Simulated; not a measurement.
# Mg3Zn: energies, forces and stress near the listed structure, part 2 of 2

A set of self-consistent runs on Mg3Zn under moves of single atoms, further strains and shifts, swapped elements, distortions that keep the symmetry, other functionals, to map its energy surface near the listed cell.

DFT PBEsol, scalar-relativistic, plane waves, PAW. Earlier steps stand in the parts before.

## 9. Substitution of an element: Mg → Cd, first probe

What differs from the listed cell: Cd takes all sites of Mg, and lengths are scaled by 1.010 as a first guess of the size; strain xx, yy, zz, yz, xz, xy = +0.0, +0.0, +0.0, +0.0, +0.0, +0.0 %.

Input file input.yaml:

```yaml
crystal:
  lattice:
    - [0.0, 3.4659992241, 3.4659992241]
    - [3.4659992241, 0.0, 3.4659992241]
    - [3.4659992241, 3.4659992241, 0.0]
  atoms:
    - { symbol: Cd, position: [0.5, 0.5, 0.5] }
    - { symbol: Cd, position: [0.25, 0.25, 0.25] }
    - { symbol: Cd, position: [0.75, 0.75, 0.75] }
    - { symbol: Zn, position: [0.0, 0.0, 0.0] }
basis:
  ecutwfc: 420
kpoints:
  mp_grid: { grid: [4, 4, 4] }
hamiltonian:
  xc: pbesol
scf:
  occupations: { method: gaussian, width: 0.1 }
output:
  forces: true
  stress: true
  eigenvalues: true
```

Started as:

```
$ dft run input.yaml --threads 1 --pin off --max-ram 1331MiB --backend cpu --events-out ev --progress --plain --runs-dir out
```

Output, cut to the lines that bear on the results:

```text
Warning: RAYON_NUM_THREADS=1 ignored (pool sized by the plan → 1); use --threads N
[...]
Pseudopotentials: kind: paw
Pseudopotential: Cd, paw, valence charge 20, recommended cutoff 420 eV (normal), Cd.paw
Pseudopotential: Zn, paw, valence charge 12, recommended cutoff 420 eV (normal), Zn.paw
Functional definition: PBEsol
[...]
Crystal: 4 atoms, lattice volume = 83.275 Å³
Basis set: ecut = 420 eV, 1639 PW (Γ), exchange–correlation on 72×72×72 points (8 copies of the dense FFT grid, shifted against one another)
Bands: 44, of which v1, the nominal top of the filled ones, is band 36 counted from 1 (35 counted from 0)
Symmetry: 48 space group operations
Space group: Fm-3m (ITA 225), of the structure as read, at distance tolerance 4.4e-5 Å
k-points: 8 of 64
[...]
SCF iter   1: F=—  HF=-27832.476687 eV  |F-HF|=—  |Δ(HF+E_count)|=         —  Δρ=4.68e-3  dr2=1.52e-2  ethr=1.77e-3  ⟨swp⟩=7.4  Hψ=1303  notcnv=0  defer=3
[...]
SCF iter   7: F=-27832.472126 eV  HF=-27832.472126 eV  |F-HF|=3.08e-9  |Δ(HF+E_count)|=   2.43e-8  Δρ=4.10e-6  dr2=5.69e-9  ethr=1.30e-10  ⟨swp⟩=2.0  Hψ=1168  notcnv=0
[...]
SCF converged after 7 iterations
Free energy (F): -27832.472126 eV
[...]
E sigma→0 (E₀):  -27832.469452 eV
Entropy (-TS):   -0.005347 eV (-1.337 meV/atom)
Fermi energy:    12.825647 eV
[...]
--- Forces (eV/Å), atoms counted from 1 ---
  atom   1  Cd     0.00000000    -0.00000000    -0.00000000
  atom   2  Cd     0.00000000     0.00000000    -0.00000000
  atom   3  Cd     0.00000000     0.00000000    -0.00000000
  atom   4  Zn     0.00000000    -0.00000000    -0.00000000
[...]
--- Stress (GPa, compression-positive) ---
       -2.126104      -0.000000       0.000000
       -0.000000      -2.126104       0.000000
       -0.000000      -0.000000      -2.126104
  P = ⅓ Tr σ = -2.1261 GPa (-21.261 kbar)
--- Band table (eV; the first three rows and the last of 8) ---
[...]
```

Wall time 3.9 s (1 thread of an x86-64 CPU, shared host); peak memory 0.36 GiB.

## 10. Substitution of an element: Mg → Cd

Edit input.yaml of step 9 so:

```diff
@@ -13,3 +13,3 @@
 kpoints:
-  mp_grid: { grid: [4, 4, 4] }
+  mp_grid: { grid: [10, 10, 10] }
 hamiltonian:
@@ -22 +22,2 @@
   eigenvalues: true
+  populations: true
```

Started as:

```
$ dft run input.yaml --threads 1 --pin off --max-ram 1331MiB --backend cpu --events-out ev --progress --plain --runs-dir out
```

Output:

```text
Warning: RAYON_NUM_THREADS=1 ignored (pool sized by the plan → 1); use --threads N
[... 7 set-up lines as earlier in the session ...]
Crystal: 4 atoms, lattice volume = 83.275 Å³
Basis set: ecut = 420 eV, 1639 PW (Γ), exchange–correlation on 72×72×72 points (8 copies of the dense FFT grid, shifted against one another)
Bands: 44, of which v1, the nominal top of the filled ones, is band 36 counted from 1 (35 counted from 0)
[... 2 set-up lines as earlier in the session ...]
k-points: 47 of 1000
Non-local potential: Cd, projectors of the file, l = 0: 3, l = 1: 2, l = 2: 2, l = 3: 1
[... 2 set-up lines as earlier in the session ...]
PAW frozen core: Cd, regenerated for the run's functional, and the local potential with it (the file was generated under x = pbe(κ = 0.804, μ = 0.2195149727645171), c = pbe(β = 0.06672455060314922))
[... 1 set-up line as earlier in the session ...]
PAW one-centre angular grid: Cd, 590 points (default); XC on 64 Gauss nodes
[... 4 set-up lines as earlier in the session ...]
SCF iter   1: F=—  HF=-27832.548103 eV  |F-HF|=—  |Δ(HF+E_count)|=         —  Δρ=4.89e-3  dr2=1.46e-2  ethr=1.77e-3  ⟨swp⟩=6.8  Hψ=7489  notcnv=0  defer=21
preconditioner: auto → Kerker (q_TF=auto, 2.663 Å⁻¹)  [metal: Δε(μ)=0.061 eV  Ē_g=12.287 eV  σ=0.100 eV  W_gap=0.32  n_scr=26 (ndim 8)  ℏωp=28.2 eV  f_vac=0.000  D(μ)=2.19/eV (n_scr^D=14)]
SCF iter   2: F=—  HF=-27832.544397 eV  |F-HF|=—  |Δ(HF+E_count)|=   3.71e-3  Δρ=1.30e-3  dr2=1.24e-3  ethr=2.03e-5  ⟨swp⟩=2.1  Hψ=3432  notcnv=0  defer=27
SCF iter   3: F=—  HF=-27832.543947 eV  |F-HF|=—  |Δ(HF+E_count)|=   4.50e-4  Δρ=7.91e-4  dr2=3.73e-4  ethr=1.72e-6  ⟨swp⟩=2.0  Hψ=3074  notcnv=0  defer=27
SCF iter   4: F=—  HF=-27832.543827 eV  |F-HF|=—  |Δ(HF+E_count)|=   1.20e-4  Δρ=3.02e-4  dr2=5.87e-5  ethr=5.18e-7  ⟨swp⟩=2.0  Hψ=2235  notcnv=0  defer=27
SCF iter   5: F=—  HF=-27832.543813 eV  |F-HF|=—  |Δ(HF+E_count)|=   1.34e-5  Δρ=6.66e-5  dr2=4.73e-6  ethr=8.15e-8  ⟨swp⟩=2.2  Hψ=3000  notcnv=0  defer=27
SCF iter   6: F=—  HF=-27832.543813 eV  |F-HF|=—  |Δ(HF+E_count)|=   5.60e-7  Δρ=1.78e-5  dr2=3.13e-7  ethr=6.57e-9  ⟨swp⟩=2.0  Hψ=2389  notcnv=0  defer=27
SCF iter   7: F=-27832.543813 eV  HF=-27832.543813 eV  |F-HF|=1.23e-8  |Δ(HF+E_count)|=   7.60e-8  Δρ=6.42e-6  dr2=2.56e-8  ethr=1.39e-10  ⟨swp⟩=8.2  Hψ=9082  notcnv=0
SCF 1 converged in 7 iterations: F = -27832.543813 eV  dr2 = 2.56e-8
SCF converged after 7 iterations
Free energy (F): -27832.543813 eV
Harris-Foulkes:  -27832.543813 eV  (|F-HF|=1.23e-8)
Internal energy: -27832.532784 eV  (E = F + TS)
E sigma→0 (E₀):  -27832.538298 eV
Entropy (-TS):   -0.011029 eV (-2.757 meV/atom)
Fermi energy:    13.180980 eV
--- Per-component energies (eV) ---
  E_band       = -1190.402209
  E_kinetic    = 1644.380701
  E_local      = -10623.381963  (includes V_loc(G=0)·N_el)
  E_nonlocal   = 719.206811
  E_hartree    = 4896.340117
  E_xc         = -662.253898
  E_vxc        = -715.797689  (∫ρ·V_xc dr)
  E_paw        = -13827.492345  (= ΣΔE_a)
  E_vpaw       = -2007.486893  (= ΣTr[D̂ρ^β])
  E_aug_tail   = -0.000302  (compensation charges beyond the density's cutoff)
  E_ewald      = -9981.155139
  E_core_change = 1.823234  (= ΣΔE_core)
  E_smearing   = -0.011029  (= −TS)
  E_closure    = -0.000000  (closes the sum)
  Σ components = -27832.543813   (vs F -27832.543813, Δ=0.00e0)
--- Forces (eV/Å), atoms counted from 1 ---
  atom   1  Cd     0.00000000     0.00000000     0.00000000
  atom   2  Cd    -0.00000000    -0.00000000    -0.00000000
  atom   3  Cd    -0.00000000    -0.00000000    -0.00000000
  atom   4  Zn     0.00000000    -0.00000000     0.00000000
  max |Σ_I F_I| component: 3.76e-18 eV/Å
--- Stress (GPa, compression-positive) ---
       -2.603224       0.000000      -0.000000
       -0.000000      -2.603224      -0.000000
       -0.000000       0.000000      -2.603224
  P = ⅓ Tr σ = -2.6032 GPa (-26.032 kbar)
--- Band table (eV; the first three rows and the last of 47) ---
  k-point 0: bands = ["-89.7863", "-89.7140", "-89.7137", "-50.8692", "-50.8692", "-50.8692", "-50.7969", "-50.7969", "-50.7969", "-50.7909", "-50.7909", "-50.7909", "3.5878", "3.5878", "3.8819", "3.8819", "3.8819", "3.9666", "3.9666", "3.9666", "4.1643", "4.6120", "4.6120", "4.6446", "4.6446", "4.6446", "4.6851", "4.6851", "5.9545", "5.9545", "5.9545", "6.0085", "6.0085", "13.6798", "14.5865", "15.3406", "15.3406", "15.3406", "15.4178", "15.4178", "15.4178", "16.6524", "16.6524", "16.6524"]
  k-point 1: bands = ["-89.7862", "-89.7140", "-89.7137", "-50.8692", "-50.8692", "-50.8691", "-50.7968", "-50.7968", "-50.7966", "-50.7913", "-50.7910", "-50.7910", "3.6095", "3.6095", "3.8094", "3.8484", "3.8484", "4.0041", "4.0041", "4.0524", "4.2711", "4.5960", "4.5960", "4.6141", "4.6141", "4.6223", "4.7121", "4.7121", "5.9380", "5.9551", "5.9551", "6.0049", "6.0049", "12.9979", "13.8631", "14.7373", "14.7373", "15.2321", "16.1308", "16.1308", "16.1492", "16.4872", "16.4872", "17.3067"]
  k-point 2: bands = ["-89.7862", "-89.7140", "-89.7137", "-50.8694", "-50.8694", "-50.8689", "-50.7964", "-50.7964", "-50.7958", "-50.7923", "-50.7912", "-50.7912", "3.6709", "3.6709", "3.7364", "3.7999", "3.7999", "4.0650", "4.0650", "4.1546", "4.5158", "4.5193", "4.5193", "4.6048", "4.6048", "4.6392", "4.7407", "4.7407", "5.9038", "5.9549", "5.9549", "5.9969", "5.9969", "11.3529", "13.6156", "14.2963", "14.2963", "15.3972", "15.8120", "15.8120", "16.0159", "17.2572", "17.2572", "19.4427"]
  k-point 46: bands = ["-89.7862", "-89.7139", "-89.7139", "-50.8707", "-50.8694", "-50.8683", "-50.7974", "-50.7937", "-50.7933", "-50.7931", "-50.7927", "-50.7926", "3.6778", "3.6847", "3.6913", "3.7389", "3.9273", "4.0955", "4.1606", "4.3142", "4.3288", "4.3449", "4.4843", "4.4912", "4.6388", "4.7029", "4.8803", "5.9133", "5.9307", "5.9432", "5.9684", "6.0079", "8.4507", "8.5915", "9.1821", "9.2818", "14.8366", "15.0648", "16.8327", "17.0754", "21.1277", "21.4721", "21.5057", "22.2842"]
--- Löwdin populations: 4 sites ---
  site symbol       q [e]
     0     Cd     19.5080
     1     Cd     19.5173
     2     Cd     19.5173
     3     Zn     11.5791
  spilling = 0.026087 (of n_electrons = 72.000000)
```

It took 19 s on 1 thread of an x86-64 CPU, shared host.

The SCF converged, but the job hit its time limit in the analysis after it, so its record is incomplete and it isn't used below.

## 11. All points side by side

The summary covers parts 1 to 2.

```
step                                          case  energy (meV/atom)  pressure (GPa)  largest force (eV/Å)  gap on the mesh (eV)
   2  another functional, on a distorted cell: LDA                n/a            -3.1                  0.00                  0.00
   5                a distortion of lower symmetry               +0.0             6.2                  0.92                  0.00
   6                a distortion of lower symmetry            -130.1*            -2.5                  0.18                  0.00
   7                       a single atom displaced            timeout                                                            
   8          a distortion that keeps the symmetry            -144.9*             1.5                  0.00                  0.00
  10           substitution of an element: Mg → Cd            timeout
```

Energies are counted from step 5, with the smearing taken to zero; a star marks another k mesh, which can shift energies by itself, so starred rows don't rank against the others. Other atoms or functionals have another zero of energy (n/a). A gap of 0.00 means none on the mesh at this level.

**Reading.** Among the distorted cells of the listed formula and level the largest force, 0.92 eV/Å, acts on Mg3 in step 5. The distorted cells of the listed formula and level show no gap on the mesh.
